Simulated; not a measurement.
# GeAsH2+ (triplet): one geometry, many settings

What do other methods and options give for GeAsH2+ (triplet) at this geometry, and how long do they take?

Computed with an electronic-structure code, Gaussian basis. Level: the settings change from run to run.

23 further runs of the same task are left out: 9 that didn't finish, 14 set aside as unsound or not needed. Runs told in other sessions of the task aren't counted.

## 1. The geometry

The geometry is a PBE0/def2-TZVP stationary point (not a proven minimum) of the parent state, kept for this charge and spin. No spin-orbit coupling is included. The filled d shell of Ge, As may be among the frozen orbitals whatever the setting's name suggests.

4 atoms, charge 1, spin multiplicity 3.

Atoms are counted from 1 here; the program's logs count them from 0.

Bond lengths: Ge1–As2 2.468 Å, Ge1–H3 1.598 Å, As2–H4 1.531 Å. Angles: As2–Ge1–H3 89.5°, Ge1–As2–H4 93.3°.

## 2. HF (UHF)/STO-3G

in.yaml

```yaml
crystal:
  periodic: [false, false, false]
  atoms:
    - {symbol: Ge, position_ang: [0.000000, -0.051545, 1.252285]}
    - {symbol: As, position_ang: [0.000000, 0.049023, -1.213340]}
    - {symbol: H, position_ang: [0.000000, 1.545262, 1.304675]}
    - {symbol: H, position_ang: [0.000000, -1.474451, -1.364821]}
basis:
  gaussian: {orbitals: STO-3G}
total_charge: 1
magnetization: {spin_polarized: true, initial_magnetization: 2}
hamiltonian: {xc: hf, pseudopotentials: {relativity: none}}
scf: {lower_state_search: light}
output: {orbitals: {seedname: orbitals}}
```

Run with:

```bash
$ dft run in.yaml --threads 1 --pin off --events-out ev --progress --plain --max-ram 2393MiB
```

The program printed:

```text
Functional definition: HF
  name "HF"
  cite "Fock, Z. Phys. 61, 126 (1930) doi:10.1007/BF01340294"
  parent pbe
  exchange = exact_x
  correlation = 0
377 factors; integrals over basis functions are off by at most 5.7e-5 eV
mean field evaluation 1: about -115972.6856 eV, gradient 7.7e0 eV
mean field evaluation 2: about -115972.6908 eV, gradient 7.7e0 eV
mean field evaluation 4: about -115973.6101 eV, gradient 1.5e0 eV
mean field evaluation 8: about -115973.7314 eV, gradient 2.1e-2 eV
mean field evaluation 16: about -115973.5173 eV, gradient 1.1e0 eV
mean field evaluation 32: about -115970.9404 eV, gradient 4.0e0 eV
mean field evaluation 64: about -115971.0042 eV, gradient 4.3e0 eV
mean field -115973.73116696 eV, -4261.9560105672 hartree, gradient 1.5e-5 eV, S^2 2.053262; 2 other end points of the search recorded, 0 dependent functions left out
reference -115973.73116696 eV, -4261.9560105672 hartree; 34, 32 occupied and 4, 6 virtual orbitals, 377 factors
Total energy: -115973.73116696 eV, -4261.9560105672 hartree
```

Wall time 1.6 s (1 thread of Arm Neoverse V1, shared host).

From the report: ⟨S²⟩ of the determinant 2.053 (pure triplet: 2.00).

## 3. BCCD/6-31G*

in.yaml: that of step 2 with these lines changed.

```diff
@@ -8,7 +8,6 @@
 basis:
-  gaussian: {orbitals: STO-3G}
+  gaussian: {orbitals: "6-31G*"}
 total_charge: 1
 magnetization: {spin_polarized: true, initial_magnetization: 2}
-hamiltonian: {xc: hf, pseudopotentials: {relativity: none}}
-scf: {lower_state_search: light}
-output: {orbitals: {seedname: orbitals}}
+hamiltonian: {xc: {name: PBE}}
+correlation: {method: bccd, electrons: outside_noble_gas}
```

Launched as before.

The program printed, cut to the lines that bear on the results:

```text
Functional definition: PBE
  name "PBE"
  cite "Perdew, Burke & Ernzerhof, Phys. Rev. Lett. 77, 3865 (1996) doi:10.1103/PhysRevLett.77.3865"
  parent pbe
[...]
705 factors; integrals over basis functions are off by at most 1.0e-3 eV
[...]
mean field -117349.41288475 eV, -4312.5113812258 hartree, gradient 4.4e-6 eV, S^2 2.004457; 4 other end points of the search recorded, 0 dependent functions left out
28 core orbitals not correlated: weight in the atoms' cores, before any rotation towards them, 0.999 or more for the frozen orbitals, at most 0.000 for the correlated occupied ones
reference -117275.27879170 eV, -4309.7870035561 hartree; 6, 4 occupied and 40, 42 virtual orbitals, 705 factors
second order -4.07635871 eV of doubles, -0.40831209 eV of singles
cycle   1  -4.93981290 eV  change   -4.6e-1 eV  update   7.3e-2
[...]
cycle  14  -5.20473159 eV  change    6.2e-6 eV  update   5.4e-6
Total energy: -117280.48352330 eV, -4309.9782739143 hartree
```

Wall time 14 s (1 thread of Arm Neoverse V1, shared host).

From the report: ⟨S²⟩ of the determinant 2.004 (pure triplet: 2.00); correlation -5.2047 eV; largest double amplitude 0.08.

## 4. CISD/x2c-TZVPPall

in.yaml

```yaml
crystal:
  periodic: [false, false, false]
  atoms:
    - {symbol: Ge, position_ang: [0.000000, -0.051545, 1.252285]}
    - {symbol: As, position_ang: [0.000000, 0.049023, -1.213340]}
    - {symbol: H, position_ang: [0.000000, 1.545262, 1.304675]}
    - {symbol: H, position_ang: [0.000000, -1.474451, -1.364821]}
basis:
  gaussian: {orbitals: x2c-TZVPPall}
total_charge: 1
magnetization: {spin_polarized: false, initial_magnetization: 2}
correlation: {active_space: {ras: {orbitals: [4, 2, 90], electrons: 10, max_holes: 2, max_particles: 2}, fixed_orbitals: true}}
```

Same command.

The program printed:

```text
Functional definition: HF
  name "HF"
  cite "Fock, Z. Phys. 61, 126 (1930) doi:10.1007/BF01340294"
  parent pbe
  exchange = exact_x
  correlation = 0
794 factors; integrals over basis functions are off by at most 1.3e-3 eV
mean field evaluation 1: about -118558.3508 eV, gradient 1.2e1 eV
mean field evaluation 2: about -118558.3509 eV, gradient 1.2e1 eV
mean field evaluation 4: about -118559.1959 eV, gradient 2.7e0 eV
mean field evaluation 8: about -118559.2660 eV, gradient 2.8e-1 eV
mean field evaluation 16: about -118559.2799 eV, gradient 6.3e-5 eV
mean field evaluation 32: about -118558.6745 eV, gradient 7.2e0 eV
mean field evaluation 64: about -118559.2657 eV, gradient 3.7e-1 eV
mean field -118559.27989576 eV, -4356.9731738030 hartree, gradient 2.0e-6 eV, S^2 2.000000; 6 other end points of the search recorded, 0 dependent functions left out
reference -118559.27989576 eV, -4356.9731738030 hartree; 34, 32 occupied and 90, 92 virtual orbitals, 794 factors
state -118564.92743687 eV, -4357.1807171108 hartree
Total energy: -118564.92743687 eV, -4357.1807171108 hartree
Relativity: scalar
```

Run time: 58 s. Hardware: 1 thread of Arm Neoverse V1, shared host; peak memory 0.65 GiB.

From the report: 584,816 determinants.

## 5. CASSCF(4,8)/6-31G

in.yaml

```yaml
crystal:
  periodic: [false, false, false]
  atoms:
    - {symbol: Ge, position_ang: [0.000000, -0.051545, 1.252285]}
    - {symbol: As, position_ang: [0.000000, 0.049023, -1.213340]}
    - {symbol: H, position_ang: [0.000000, 1.545262, 1.304675]}
    - {symbol: H, position_ang: [0.000000, -1.474451, -1.364821]}
basis:
  gaussian: {orbitals: 6-31G}
total_charge: 1
magnetization: {spin_polarized: false, initial_magnetization: 2}
correlation: {active_space: {window: {electrons: 4, orbitals: 8}, states: [{multiplicity: 3, weights: [1, 0.5, 1]}, {multiplicity: 5, weights: [1]}], root: 0}}
accuracy: high
scf: {lower_state_search: off}
output: {forces: true}
```

The command is unchanged.

The program printed, cut to the lines that bear on the results:

```text
Functional definition: HF
  name "HF"
  cite "Fock, Z. Phys. 61, 126 (1930) doi:10.1007/BF01340294"
  parent pbe
[...]
1008 factors; integrals over basis functions are off by at most 1.3e-8 eV
[...]
mean field -117273.08010042 eV, -4309.7062031418 hartree, gradient 2.4e-8 eV, S^2 2.000000; 0 other end points of the search recorded, 0 dependent functions left out
reference -117273.08010042 eV, -4309.7062031418 hartree; 34, 32 occupied and 28, 30 virtual orbitals, 1008 factors
state -117273.87955714 eV, -4309.7355826344 hartree
state -117271.90421143 eV, -4309.6629900185 hartree
state -117271.72850840 eV, -4309.6565330511 hartree
state -117271.06238821 eV, -4309.6320535856 hartree
[...]
Total energy: -117273.87955714 eV, -4309.7355826344 hartree
Atom 0 at     0.000000    -0.051545     1.252285 Å, force     0.000000     1.464406     0.537651 eV/Å
Atom 1 at     0.000000     0.049023    -1.213340 Å, force    -0.000000    -1.228683    -0.696990 eV/Å
Atom 2 at     0.000000     1.545262     1.304675 Å, force    -0.000000    -0.600012     0.775396 eV/Å
Atom 3 at     0.000000    -1.474451    -1.364821 Å, force     0.000000     0.364289    -0.616057 eV/Å
Dipole moment:     0.000000    -0.174127     0.234419 e Å
Checks for a lower state left out: stability, starts, cluster_reference, orbital_swaps, neighbouring_geometries, increment
```

Wall time 14 s (1 thread of Arm Neoverse V1, shared host).

From the report: 784 determinants; active occupations (of the averaged states) 1.38, 1.14, 0.97, 0.47, 0.03, 0.01, 0.00, 0.00.

## 6. NEVPT2(2,10)/cc-pVDZ

in.yaml

```yaml
crystal:
  periodic: [false, false, false]
  atoms:
    - {symbol: Ge, position_ang: [0.000000, -0.051545, 1.252285]}
    - {symbol: As, position_ang: [0.000000, 0.049023, -1.213340]}
    - {symbol: H, position_ang: [0.000000, 1.545262, 1.304675]}
    - {symbol: H, position_ang: [0.000000, -1.474451, -1.364821]}
basis:
  gaussian: {orbitals: cc-pVDZ}
total_charge: 1
magnetization: {spin_polarized: false, initial_magnetization: 2}
correlation: {method: sc_nevpt2, electrons: outside_noble_gas, active_space: {window: {electrons: 2, orbitals: 10}}}
output: {forces: true}
```

The command is unchanged.

The program printed, cut to the lines that bear on the results:

```text
Functional definition: HF
  name "HF"
  cite "Fock, Z. Phys. 61, 126 (1930) doi:10.1007/BF01340294"
  parent pbe
[...]
745 factors; integrals over basis functions are off by at most 1.3e-3 eV
[...]
mean field -117290.49036296 eV, -4310.3460184890 hartree, gradient 4.8e-6 eV, S^2 2.000000; 6 other end points of the search recorded, 0 dependent functions left out
reference -117290.49036296 eV, -4310.3460184890 hartree; 34, 32 occupied and 30, 32 virtual orbitals, 745 factors
state -117290.65571979 eV, -4310.3520952403 hartree
state -117290.65571979 eV, -4310.3520952403 hartree; corrected -117294.55045628 eV, -4310.4952241664 hartree
[...]
Total energy: -117294.55045628 eV, -4310.4952241664 hartree
Atom 0 at     0.000000    -0.051545     1.252285 Å, force    -0.000000     1.283549    -0.895419 eV/Å
Atom 1 at     0.000000     0.049023    -1.213340 Å, force    -0.000000    -1.063414     0.423233 eV/Å
Atom 2 at     0.000000     1.545262     1.304675 Å, force     0.000000    -0.469539     0.852392 eV/Å
Atom 3 at     0.000000    -1.474451    -1.364821 Å, force     0.000000     0.249404    -0.380206 eV/Å
Dipole moment:    -0.000000    -0.145459     0.305116 e Å
```

It took 45 s on 1 thread of Arm Neoverse V1, shared host.

From the report: 50 determinants; active occupations 0.99, 0.99, 0.01, 0.01, 0.00, 0.00, 0.00, 0.00, 0.00, 0.00.

## 7. The runs in one table

Where basis and cores are those of an earlier UCCSDT(Q)/cc-pVDZ run (-117295.9233 eV), and the records show the same count of frozen orbitals and kind of state, the miss against it is given; a blank cell means that this couldn't be shown.

```
                                        level         correlated  functions   energy (eV)  from UCCSDT(Q) (meV)   time
                              HF (UHF)/STO-3G                            38  -115973.7312                        1.6 s
                BCCD/6-31G* (on PBE orbitals)  outside noble gas         74  -117280.4835                         14 s
                            CISD/x2c-TZVPPall  outside noble gas        124  -118564.9274                         58 s
CASSCF(4,8)/6-31G (lowest root of an average)                            62  -117273.8796                         14 s
                         NEVPT2(2,10)/cc-pVDZ  outside noble gas         64  -117294.5505                1372.8   45 s
```

## 8. Summary of results

| quantity | value |
| --- | --- |
| runs | 5 |
| quickest | HF (UHF)/STO-3G, 1.6 s |
| slowest | CISD/x2c-TZVPPall, 58 s |

**Reading.** Total energies in different bases, with other cores or another treatment of relativity can't be set against each other. «valence» and «outside noble gas» are the program's key words; the logs give how many orbitals each freezes, and for Ga to Kr the 3d shell needn't follow the word's plain sense. CISD/x2c-TZVPPall took 35 times as long as HF (UHF)/STO-3G; the jobs differ in more than the method.
